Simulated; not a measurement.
# CdTe: response to strain, part 2 of 2

Aim: deform CdTe (zz strain of +3 %) and compute stress, forces and field gradients with LAPW, PAW and all-electron datasets made for the crystal.

DFT PBE; a Materials Project cell. «Crystal datasets» are all-electron PAW datasets made for this crystal. Earlier steps stand in the parts before.

## Step 5: Datasets made for this crystal

File input.yaml:

```yaml
crystal:
  lattice:
    - [3.065291, -3.094609, 0.0]
    - [3.065291, 3.094609, 0.0]
    - [0.0, 0.0, 6.27337156]
  atoms:
    - { symbol: Cd, position: [0.27703, 0.72297, 0.75] }
    - { symbol: Cd, position: [0.72297, 0.27703, 0.25] }
    - { symbol: Te, position: [0.766137, 0.233863, 0.75] }
    - { symbol: Te, position: [0.233863, 0.766137, 0.25] }
kpoints:
  mp_grid: { grid: [9, 9, 6] }
scf:
  occupations: { method: fermi_dirac, width: 0.05 }
hamiltonian:
  xc: pbe
  pseudopotentials: { kind: all_electron, datasets: crystal }
output:
  forces: true
  stress: true
  eigenvalues: true
  efg: { contact_densities: true }
```

On the command line:

```sh
dft run input.yaml --threads 1 --pin off --max-ram 4096MiB --backend cpu --events-out ev --progress --plain --runs-dir out
```

Output:

```text
hamiltonian.pseudopotentials.datasets: crystal makes datasets for this crystal and solves the spheres of its atoms anew in each pass: cutoff 240.0 eV, the density's 960.0 eV; for an error of 0.50 meV an atom under PBE, 2.0 meV for the cell; an energy difference from a run of another recipe may be off by several times the error for the cell, under r2SCAN by more, where some 0.1 meV an atom stays at smaller errors; Cd in spheres of 1.376 Å, 12 of its electrons in bands; Te in spheres of 1.376 Å, 6 of its electrons in bands, 10 on its site; only band paths and densities of states list, in semicore columns, the levels of the semicore shells that are solved separately: 4d of Te
Cd, Te: output.efg is read without spin–orbit coupling, which moves field gradients at and beside such atoms by some per cent and up to a factor of two; PAW files take it under magnetization.noncollinear and magnetization.spin_orbit
Engine: dft
Pseudopotentials: kind: all_electron
Pseudopotential: Cd, paw, valence charge 12, recommended cutoff 240 eV (normal), Koelling and Harmon's equation, gaussian nucleus
Pseudopotential: Te, paw, valence charge 16, recommended cutoff 240 eV (normal), Koelling and Harmon's equation, gaussian nucleus
Functional definition: PBE
  parameter kappa = 0.804
  parameter beta = 0.06672455060314922
  exchange = pbe_x(kappa = kappa, mu = beta*pi^2/3)
  correlation = pbe_c(beta = beta)
Crystal: 4 atoms, lattice volume = 119.017 Å³
Basis set: ecut = 240 eV, 1023 PW (Γ), exchange–correlation on 48×48×64 points (8 copies of the dense FFT grid, shifted against one another)
Bands: 22, of which v1, the nominal top of the filled ones, is band 18 counted from 1 (17 counted from 0)
Symmetry: 8 space group operations
Space group: Cmcm (ITA 63), of the structure as read, at distance tolerance 4.9e-5 Å
k-points: 100 of 486
Non-local potential: Cd, projectors of the file, l = 0: 1, l = 1: 1, l = 2: 2
Non-local potential: Te, projectors of the file, l = 0: 1, l = 1: 1
PAW form: soft (Blöchl's): semilocal exchange-correlation on the pseudo side does not see the compensation charge
PAW one-centre angular grid: Cd, 590 points (default); XC on its mesh's 1869 points in the sphere
PAW one-centre angular grid: Te, 110 points (default); XC on its mesh's 1857 points in the sphere
Initial density: superposition of atomic densities (neutral atoms: chi_scale 0, normalization atom)
Initial wavefunctions: pseudopotential atomic-orbital guess
Functional: x = pbe(κ = 0.804, μ = 0.2195149727645171), c = pbe(β = 0.06672455060314922)
iter 1 solved again at ethr=4.82e-3 eV; its pass at ethr=1.00e-1 eV (dr2=1.73e0 eV) is discarded
SCF iter   1: F=—  HF=-674241.285252 eV  |F-HF|=—  |Δ(HF+E_count)|=         —  Δρ=2.45e-2  dr2=1.72e0  ethr=4.82e-3  ⟨swp⟩=4.3  Hψ=11739  notcnv=0
preconditioner: auto → Kerker (q_TF=auto, 2.235 Å⁻¹)  [metal: Δε(μ)=0.094 eV  Ē_g=9.159 eV  σ=0.050 eV  W_gap=0.44  n_scr=20 (ndim 8)  ℏωp=20.4 eV  f_vac=0.000  D(μ)=0.99/eV (n_scr^D=2)]
SCF iter   2: F=—  HF=-674240.878134 eV  |F-HF|=—  |Δ(HF+E_count)|=   4.07e-1  Δρ=1.42e-2  dr2=5.37e-1  ethr=4.78e-3  ⟨swp⟩=2.1  Hψ=4409  notcnv=0  defer=2
iter 3 solved again at ethr=8.17e-5 eV; its pass at ethr=1.49e-3 eV (dr2=2.94e-2 eV) is discarded
SCF iter   3: F=—  HF=-674240.724012 eV  |F-HF|=—  |Δ(HF+E_count)|=   1.54e-1  Δρ=4.03e-3  dr2=3.02e-2  ethr=8.17e-5  ⟨swp⟩=2.1  Hψ=10093  notcnv=0  defer=2
SCF iter   4: F=—  HF=-674240.720211 eV  |F-HF|=—  |Δ(HF+E_count)|=   3.80e-3  Δρ=1.95e-3  dr2=2.84e-3  ethr=8.17e-5  ⟨swp⟩=3.0  Hψ=5466  notcnv=0  defer=2
SCF iter   5: F=—  HF=-674240.723681 eV  |F-HF|=—  |Δ(HF+E_count)|=   3.47e-3  Δρ=7.51e-4  dr2=4.79e-4  ethr=7.88e-6  ⟨swp⟩=3.0  Hψ=4447  notcnv=0
SCF iter   6: F=—  HF=-674240.723734 eV  |F-HF|=—  |Δ(HF+E_count)|=   5.29e-5  Δρ=3.52e-4  dr2=1.15e-4  ethr=1.33e-6  ⟨swp⟩=2.6  Hψ=4769  notcnv=0
SCF iter   7: F=—  HF=-674240.723751 eV  |F-HF|=—  |Δ(HF+E_count)|=   1.70e-5  Δρ=6.34e-5  dr2=5.91e-6  ethr=3.19e-7  ⟨swp⟩=2.4  Hψ=4080  notcnv=0
SCF iter   8: F=—  HF=-674240.723729 eV  |F-HF|=—  |Δ(HF+E_count)|=   2.21e-5  Δρ=2.41e-5  dr2=1.32e-6  ethr=1.64e-8  ⟨swp⟩=3.1  Hψ=4661  notcnv=0
SCF iter   9: F=—  HF=-674240.723729 eV  |F-HF|=—  |Δ(HF+E_count)|=   4.24e-7  Δρ=8.01e-6  dr2=1.10e-7  ethr=3.65e-9  ⟨swp⟩=3.0  Hψ=4626  notcnv=0
SCF iter  10: F=-674240.723729 eV  HF=-674240.723729 eV  |F-HF|=5.36e-9  |Δ(HF+E_count)|=   1.05e-7  Δρ=2.76e-6  dr2=5.98e-9  ethr=3.07e-10  ⟨swp⟩=3.0  Hψ=4936  notcnv=0
SCF 1 converged in 10 iterations: F = -674240.723730 eV  dr2 = 5.98e-9
  Residual-converged pass: ⟨swp⟩=3.1  Hψ=5489  notcnv=0  max |occ|·‖R‖ = 6.6e-6 eV (tolerance 6.7e-6 eV)  dr2=5.80e-9  dr2_onsite=1.13e-8  max |Δocc| = 2.7e-10
SCF converged after 10 iterations
Free energy (F): -674240.723730 eV
Harris-Foulkes:  -674240.723730 eV  (|F-HF|=5.36e-9)
Internal energy: -674240.708063 eV  (E = F + TS)
E sigma→0 (E₀):  -674240.715896 eV
Entropy (-TS):   -0.015668 eV (-3.917 meV/atom)
Past the cutoff: the bands carry plane waves up to 1.75 times it, of which those up to 1.5 times it add -0.000401 eV an atom, each by itself; the spheres take 0.000415 eV an atom off the energy for waves past 1.75 times it
By the cutoff:   a pressure is off by up to 0.007 GPa (1.2 times the spheres' own share and the shells' term, over an atom's volume, and 0.004 GPa: a bound that held against runs at twice the plane waves)
Past the cutoffs: a stress includes 0.0015 GPa for waves and charges beyond them, in addition to the slope of what the spheres take
In the spheres:  the bands' charges fall short by 7.8e-6 e at most (sound up to 1e-3), those of shells solved beside the bands by 3.6e-7 e (sound up to 5e-4)
Fermi energy:    10.887245 eV
--- Per-component energies (eV) ---
  The terms above E_closure are by the made datasets' own strengths, without shells solved beside the bands.
--- Forces (eV/Å), atoms counted from 1 ---
  atom   1  Cd     0.00000000     0.05550681     0.00000000
  atom   2  Cd     0.00000000    -0.05550681    -0.00000000
  atom   3  Te     0.00000000     0.05684966     0.00000000
  atom   4  Te     0.00000000    -0.05684966    -0.00000000
  max |Σ_I F_I| component: 0.00e0 eV/Å
--- Stress (GPa, compression-positive) ---
       -1.132434       0.000000      -0.000000
        0.000000      -1.275485      -0.000000
       -0.000000      -0.000000      -1.992557
  P = ⅓ Tr σ = -1.4668 GPa (-14.668 kbar)
  It holds what live shells' own plane waves past their cutoff add
--- PAW observables at the nuclei: V_zz in 10²¹ V/m², potentials from the cell's mean, atoms counted from 1 ---
  atom   1  Cd V_zz =    +1.190518   η = 0.4631   by run symmetry: allowed
            electrostatic potential = -7706.173345 V   contact ρ = 1035897.613469 e/Å³
  atom   2  Cd V_zz =    +1.190518   η = 0.4631   by run symmetry: allowed
            electrostatic potential = -7706.173345 V   contact ρ = 1035897.613469 e/Å³
  atom   3  Te V_zz =    -4.629247   η = 0.2953   by run symmetry: allowed
            electrostatic potential = -8648.397631 V   contact ρ = 1468579.609349 e/Å³
  atom   4  Te V_zz =    -4.629247   η = 0.2953   by run symmetry: allowed
            electrostatic potential = -8648.397631 V   contact ρ = 1468579.609349 e/Å³
--- Band table (eV; the first three rows and the last of 100) ---
  k-point 0: bands = ["-0.4150", "0.3163", "2.6761", "2.6946", "2.7165", "2.7251", "2.7320", "2.7423", "2.7471", "2.8432", "2.8463", "3.3879", "7.1257", "9.0202", "9.0567", "9.7486", "10.3962", "10.4948", "10.6211", "11.0498", "15.3206"]
  k-point 1: bands = ["-0.3532", "0.2906", "2.6784", "2.6937", "2.7052", "2.7211", "2.7267", "2.7513", "2.7530", "2.8358", "2.8397", "3.2323", "7.3096", "9.1027", "9.1396", "9.7198", "10.0467", "10.2915", "10.3985", "12.1283", "15.4043"]
  k-point 2: bands = ["-0.1876", "0.1972", "2.6854", "2.6857", "2.7047", "2.7106", "2.7191", "2.7692", "2.7697", "2.8167", "2.8205", "2.9409", "7.7131", "8.8627", "9.3337", "9.3802", "10.0168", "10.0769", "10.9888", "13.0804", "15.5874"]
  k-point 99: bands = ["0.4448", "0.4448", "2.6680", "2.6680", "2.7541", "2.7541", "2.7576", "2.7576", "2.8376", "2.8376", "3.2727", "3.2727", "7.3462", "7.3462", "7.9228", "7.9228", "8.4690", "8.4690", "12.9233", "12.9233", "15.4181"]
```

Wall time 20 s (1 thread of Intel Xeon Platinum 8488C (Sapphire Rapids), shared host); peak memory 0.86 GiB.

Result: pressure -1.47 GPa; no gap; largest force 0.057 eV/Å; Vzz Cd1 1.19 (η = 0.46), Te3 -4.63 (η = 0.30) (10²¹ V/m²).

## Step 6: Side by side

Stress (GPa, compression positive):

| method | xx | yy | zz | yz | xz | xy |
| --- | --- | --- | --- | --- | --- | --- |
| LAPW | -1.13 | -1.27 | -1.99 | 0.00 | 0.00 | 0.00 |
| PAW | -1.14 | -1.28 | -2.00 | 0.00 | 0.00 | 0.00 |
| crystal datasets | -1.13 | -1.28 | -1.99 | 0.00 | 0.00 | 0.00 |

Forces (eV/Å):

| atom | LAPW x | LAPW y | LAPW z | PAW x | PAW y | PAW z | crystal datasets x | crystal datasets y | crystal datasets z |
| --- | --- | --- | --- | --- | --- | --- | --- | --- | --- |
| Cd1 | 0.000 | 0.056 | 0.000 | 0.000 | 0.056 | 0.000 | 0.000 | 0.056 | 0.000 |
| Cd2 | 0.000 | -0.056 | 0.000 | 0.000 | -0.056 | 0.000 | 0.000 | -0.056 | 0.000 |
| Te3 | 0.000 | 0.057 | 0.000 | 0.000 | 0.057 | 0.000 | 0.000 | 0.057 | 0.000 |
| Te4 | 0.000 | -0.057 | 0.000 | 0.000 | -0.057 | 0.000 | 0.000 | -0.057 | 0.000 |

| method | pressure (GPa) | largest force (eV/Å) | Vzz Cd1 (10²¹ V/m²) | Vzz Te3 (10²¹ V/m²) | SCF cycles, all passes |
| --- | --- | --- | --- | --- | --- |
| LAPW | -1.47 | 0.057 | – | – | 7 |
| PAW | -1.48 | 0.057 | 1.17 | -4.67 | 6 |
| crystal datasets | -1.47 | 0.057 | 1.19 | -4.63 | 10 |

## Step 7: Summary of results

The summary covers parts 1 to 2.

| quantity | value |
| --- | --- |
| pressure | LAPW -1.47, PAW -1.48, crystal datasets -1.47 GPa |
| largest shear or deviatoric stress (LAPW) | 0.53 GPa |

In words: The largest part of the stress beyond the pressure is 0.53 GPa in size, in the zz component; the atoms are carried along and not relaxed. No run of the undeformed cell stands beside it, so the pressure holds what the given cell had before the change. PAW: stress within 0.01 GPa of LAPW, forces within 1 meV/Å. Crystal datasets: stress within 0.01 GPa of LAPW, forces within 1 meV/Å. Spin-orbit coupling is left out, though the cell holds Te; in elements this heavy it can shift bands and gaps by tenths of an eV.
